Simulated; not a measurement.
# ZrAg2: a listed cell, distorted in several ways

Nothing is relaxed unless a step says so.

Program: an electronic-structure code. Level of theory: DFT PBEsol, scalar-relativistic, plane waves, PAW. These are calculated values, not measurements.

### 1 The starting structure

Symmetry: I4/mmm, No. 139, tetragonal system. The conventional cell has a = 3.543 Å, b = 3.543 Å, c = 9.010 Å, α = 90.00°, β = 90.00°, γ = 90.00°. Zr (site symmetry 4/mmm) is surrounded by 10 Ag at 2.95 Å. Around Ag (site symmetry 4mm) lie 5 Ag at 2.87 to 3.11 Å and 5 Zr at 2.95 Å.

Structure file:

```
CELL_PARAMETERS angstrom
-1.77167 1.77167 4.50492
1.77167 -1.77167 4.50492
1.77167 1.77167 -4.50492
ATOMIC_POSITIONS crystal
Zr 0.00000 0.00000 0.00000
Ag 0.67249 0.67249 0.00000
Ag 0.32751 0.32751 0.00000
```

The structure comes from the Materials Project (structure only).

### 2 A change within a subgroup

What differs from the listed cell: strain xx, yy, zz, yz, xz, xy = -2.3, +3.7, -2.3, +0.0, -0.7, +0.0 %; atoms moved by 0.06 Å root mean square, at most 0.08 Å.

Input file input.yaml:

```yaml
crystal:
  lattice:
    - [-1.760572515, 1.8369210986, 4.411277873]
    - [1.7013778934, -1.8369210986, 4.387998123]
    - [1.760572515, 1.8369210986, -4.411277873]
  atoms:
    - { symbol: Zr, position: [-0.0237774663, 0.0, -0.0237774663] }
    - { symbol: Ag, position: [0.6837639196, 0.6699751248, 0.0099886715] }
    - { symbol: Ag, position: [0.3400135467, 0.3300248752, 0.0137887948] }
basis:
  ecutwfc: 420
kpoints:
  mp_grid: { grid: [14, 14, 14] }
hamiltonian:
  xc: pbesol
scf:
  occupations: { method: gaussian, width: 0.1 }
output:
  forces: true
  stress: true
  eigenvalues: true
```

Command:

```sh
$ dft run input.yaml --threads 1 --pin off --max-ram 1331MiB --backend cpu --events-out ev --progress --plain --runs-dir out
```

The log of the run (excerpt; [...] marks lines left out):

```text
Warning: RAYON_NUM_THREADS=1 ignored (pool sized by the plan → 1); use --threads N
[...]
Pseudopotentials: kind: paw
Pseudopotential: Zr, paw, valence charge 12, recommended cutoff 420 eV (normal), Zr.paw
Pseudopotential: Ag, paw, valence charge 19, recommended cutoff 420 eV (normal), Ag.paw
Functional definition: PBEsol
[...]
Crystal: 3 atoms, lattice volume = 55.955 Å³
Basis set: ecut = 420 eV, 1093 PW (Γ), FFT grids on a1+a3, a2+a3, −a2, exchange–correlation on 50×48×72 points (8 copies of the dense FFT grid, shifted against one another)
Bands: 30, of which v1, the nominal top of the filled ones, is band 25 counted from 1 (24 counted from 0)
Symmetry: 2 space group operations
Space group: C2 (ITA 5), of the structure as read, at distance tolerance 3.8e-5 Å
k-points: 744 of 2744 (time reversal used)
[...]
SCF iter   1: F=—  HF=-19173.393320 eV  |F-HF|=—  |Δ(HF+E_count)|=         —  Δρ=9.77e-3  dr2=5.12e-2  ethr=1.77e-3  ⟨swp⟩=4.1  Hψ=73178  notcnv=0
[...]
SCF iter   6: F=-19173.381315 eV  HF=-19173.381315 eV  |F-HF|=4.34e-8  |Δ(HF+E_count)|=   3.50e-7  Δρ=1.25e-5  dr2=8.94e-8  ethr=2.00e-10  ⟨swp⟩=5.4  Hψ=100085  notcnv=0
[...]
SCF converged after 6 iterations
Free energy (F): -19173.381315 eV
[...]
E sigma→0 (E₀):  -19173.377256 eV
Entropy (-TS):   -0.008117 eV (-2.706 meV/atom)
Fermi energy:    16.773408 eV
[...]
--- Forces (eV/Å), atoms counted from 1 ---
  atom   1  Zr    -0.00000000     0.62065266    -0.00000000
  atom   2  Ag     0.04387865    -0.31033115    -0.00709862
  atom   3  Ag    -0.04387865    -0.31033115     0.00709862
[...]
--- Stress (GPa, compression-positive) ---
       -2.483176       0.000000       0.723634
        0.000000      -2.614675       0.000000
        0.723634       0.000000      -0.382426
  P = ⅓ Tr σ = -1.8268 GPa (-18.268 kbar)
--- Band table (eV; the first three rows and the last of 744) ---
[...]
```

Wall time 1.7 min (1 thread of an Arm CPU, shared host); peak memory 1.1 GiB.

### 3 A distortion that keeps the symmetry

What differs from the listed cell: strain xx, yy, zz, yz, xz, xy = -2.3, -2.3, -0.8, +0.0, +0.0, +0.0 %; atoms moved by 0.25 Å root mean square, at most 0.31 Å.

Input file input.yaml:

```yaml
crystal:
  lattice:
    - [-1.7301248024, 1.7301248024, 4.4668513735]
    - [1.7301248024, -1.7301248024, 4.4668513735]
    - [1.7301248024, 1.7301248024, -4.4668513735]
  atoms:
    - { symbol: Zr, position: [0.0, 0.0, 0.0] }
    - { symbol: Ag, position: [0.6385087488, 0.6385087488, 0.0] }
    - { symbol: Ag, position: [0.3614912512, 0.3614912512, 0.0] }
basis:
  ecutwfc: 420
kpoints:
  mp_grid: { grid: [16, 16, 16] }
hamiltonian:
  xc: pbesol
scf:
  occupations: { method: gaussian, width: 0.1 }
output:
  forces: true
  stress: true
  eigenvalues: true
  write_density: true
  write_potential: true
  elf: true
  volumetric_format: npy
```

Command:

```sh
$ dft run input.yaml --threads 1 --pin off --max-ram 1331MiB --backend cpu --events-out ev --progress --plain --runs-dir out
```

The log of the run (excerpt; [...] marks lines left out):

```text
Warning: RAYON_NUM_THREADS=1 ignored (pool sized by the plan → 1); use --threads N
[...]
[... 4 set-up lines as earlier in the session ...]
[...]
Crystal: 3 atoms, lattice volume = 53.483 Å³
Basis set: ecut = 420 eV, 1055 PW (Γ), exchange–correlation on 72×72×72 points (8 copies of the dense FFT grid, shifted against one another)
Bands: 30, of which v1, the nominal top of the filled ones, is band 25 counted from 1 (24 counted from 0)
Symmetry: 16 space group operations
Space group: I4/mmm (ITA 139), of the structure as read, at distance tolerance 3.8e-5 Å
k-points: 349 of 4096
[...]
SCF iter   1: F=—  HF=-19172.299309 eV  |F-HF|=—  |Δ(HF+E_count)|=         —  Δρ=9.25e-3  dr2=3.95e-2  ethr=1.77e-3  ⟨swp⟩=4.3  Hψ=34543  notcnv=0
[...]
SCF iter   6: F=-19172.289637 eV  HF=-19172.289637 eV  |F-HF|=4.22e-10  |Δ(HF+E_count)|=   6.33e-8  Δρ=6.78e-6  dr2=1.77e-8  ethr=2.00e-10  ⟨swp⟩=9.8  Hψ=68221  notcnv=0
[...]
SCF converged after 6 iterations
Free energy (F): -19172.289637 eV
[...]
E sigma→0 (E₀):  -19172.281428 eV
Entropy (-TS):   -0.016419 eV (-5.473 meV/atom)
Fermi energy:    17.966981 eV
[...]
--- Forces (eV/Å), atoms counted from 1 ---
  atom   1  Zr    -0.00000000    -0.00000000    -0.00000000
  atom   2  Ag     0.00000000     0.00000000     4.34630976
  atom   3  Ag     0.00000000     0.00000000    -4.34630976
[...]
--- Stress (GPa, compression-positive) ---
       15.388044      -0.000000       0.000000
       -0.000000      15.388044       0.000000
        0.000000       0.000000      15.532669
  P = ⅓ Tr σ = 15.4363 GPa (154.363 kbar)
--- Band table (eV; the first three rows and the last of 349) ---
[...]
```

Run time: 40 s. Hardware: 1 thread of an Arm CPU, shared host; peak memory 0.63 GiB.

The maps below are laid out on this run's own conventional cell (a, b, c = 3.460, 3.460, 8.934 Å).

Density in a lattice plane of the grid's cell (edges 3.46 and 8.93 Å, at 0.000 of the third edge), which holds Zr and Ag.

Ten even steps from '0' (0.10 e/Å³) to '9' (20.06 e/Å³):
```
1100000001
0000000000
0000000000
0000000000
0000000000
3200000002
9610000016
6410000014
1000000000
0000000000
1000000000
6410000014
9610000016
3200000002
0000000000
0000000000
0000000000
0000000000
1100000001
1110000011
```
Columns run along the first of these edges and rows up along the second, over one cell in 10 and 20 even steps from the bottom left corner. Atoms in the plane (fractional): Zr at (0.00, 0.00), Ag at (0.00, 0.64), Ag at (0.00, 0.36).

ELF in the same plane.

Ten even steps from '0' (0.00) to '9' (0.85):
```
7972232279
6421232124
1112222211
3322222223
3322222223
6632222236
9853222358
8753333357
4333333333
2234333432
4333333333
8753333357
9853222358
6632222236
3322222223
3322222223
1112222211
6421232124
7972232279
0683131386
```
Columns run along the first of these edges and rows up along the second, over one cell in 10 and 20 even steps from the bottom left corner. Atoms in the plane (fractional): Zr at (0.00, 0.00), Ag at (0.00, 0.64), Ag at (0.00, 0.36).

Both are smooth fields of the valence electrons: close to the nuclei they are not physical.

### 4 A change within the space group

Against the listed cell: strain xx, yy, zz, yz, xz, xy = +5.4, +5.4, -0.6, +0.0, +0.0, +0.0 %; atoms moved by 0.06 Å root mean square, at most 0.07 Å.

Input file input.yaml:

```yaml
crystal:
  lattice:
    - [-1.86702178, 1.86702178, 4.4770775372]
    - [1.86702178, -1.86702178, 4.4770775372]
    - [1.86702178, 1.86702178, -4.4770775372]
  atoms:
    - { symbol: Zr, position: [0.0, 0.0, 0.0] }
    - { symbol: Ag, position: [0.6643362477, 0.6643362477, 0.0] }
    - { symbol: Ag, position: [0.3356637523, 0.3356637523, 0.0] }
basis:
  ecutwfc: 420
kpoints:
  mp_grid: { grid: [16, 16, 16] }
hamiltonian:
  xc: pbesol
scf:
  occupations: { method: gaussian, width: 0.1 }
output:
  forces: true
  stress: true
  eigenvalues: true
  populations: true
```

Command:

```sh
$ dft run input.yaml --threads 1 --pin off --max-ram 1331MiB --backend cpu --events-out ev --progress --plain --runs-dir out
```

The log of the run (excerpt; [...] marks lines left out):

```text
Warning: RAYON_NUM_THREADS=1 ignored (pool sized by the plan → 1); use --threads N
[...]
[... 4 set-up lines as earlier in the session ...]
[...]
Crystal: 3 atoms, lattice volume = 62.424 Å³
Basis set: ecut = 420 eV, 1235 PW (Γ), exchange–correlation on 72×72×72 points (8 copies of the dense FFT grid, shifted against one another)
Bands: 30, of which v1, the nominal top of the filled ones, is band 25 counted from 1 (24 counted from 0)
[... 1 set-up line as earlier in the session ...]
Space group: I4/mmm (ITA 139), of the structure as read, at distance tolerance 4.0e-5 Å
k-points: 349 of 4096
[...]
SCF iter   1: F=—  HF=-19173.097989 eV  |F-HF|=—  |Δ(HF+E_count)|=         —  Δρ=9.80e-3  dr2=6.25e-2  ethr=1.77e-3  ⟨swp⟩=4.0  Hψ=34104  notcnv=0
[...]
SCF iter   7: F=-19173.084163 eV  HF=-19173.084163 eV  |F-HF|=3.06e-9  |Δ(HF+E_count)|=   6.25e-9  Δρ=3.46e-6  dr2=8.96e-9  ethr=2.00e-10  ⟨swp⟩=6.1  Hψ=34823  notcnv=0
[...]
SCF converged after 7 iterations
Free energy (F): -19173.084163 eV
[...]
E sigma→0 (E₀):  -19173.078901 eV
Entropy (-TS):   -0.010525 eV (-3.508 meV/atom)
Fermi energy:    14.659325 eV
[...]
--- Forces (eV/Å), atoms counted from 1 ---
  atom   1  Zr     0.00000000     0.00000000    -0.00000000
  atom   2  Ag     0.00000000    -0.00000000     0.29527448
  atom   3  Ag     0.00000000     0.00000000    -0.29527448
[...]
--- Stress (GPa, compression-positive) ---
      -12.260916       0.000000       0.000000
        0.000000     -12.260916       0.000000
       -0.000000       0.000000      -9.727142
  P = ⅓ Tr σ = -11.4163 GPa (-114.163 kbar)
--- Band table (eV; the first three rows and the last of 349) ---
[...]
--- Löwdin populations: 3 sites ---
  site symbol       q [e]
     0     Zr     12.0334
     1     Ag     18.7465
     2     Ag     18.7465
  spilling = 0.009473 (of n_electrons = 50.000000)
```

It took 40 s on 1 thread of an Arm CPU, shared host; peak memory 0.67 GiB.

Site by site:

```
atom  Löwdin electrons
 Zr1             12.03
 Ag2             18.75
 Ag3             18.75
```

The Löwdin counts miss 0.47 of the 50 electrons, which the atomic orbitals do not span, so they are no charges.

### 5 Results

| step | case | energy (meV/atom) | pressure (GPa) | largest force (eV/Å) | gap on the mesh (eV) |
| --- | --- | --- | --- | --- | --- |
| 2 | a change within a subgroup | +0.0 | -1.8 | 0.62 | 0.00 |
| 3 | a distortion that keeps the symmetry | +365.3* | 15.4 | 4.35 | 0.00 |
| 4 | a change within the space group | +99.5* | -11.4 | 0.30 | 0.00 |

Energies are counted from step 2, with the smearing taken to zero; a star marks another k mesh, which can shift energies by itself, so starred rows don't rank against the others. A gap of 0.00 means none on the mesh at this level.

In words: Among the distorted cells of the listed formula and level the largest force, 4.35 eV/Å, comes in step 3, shared by 2 atoms. The distorted cells of the listed formula and level show no gap on the mesh.
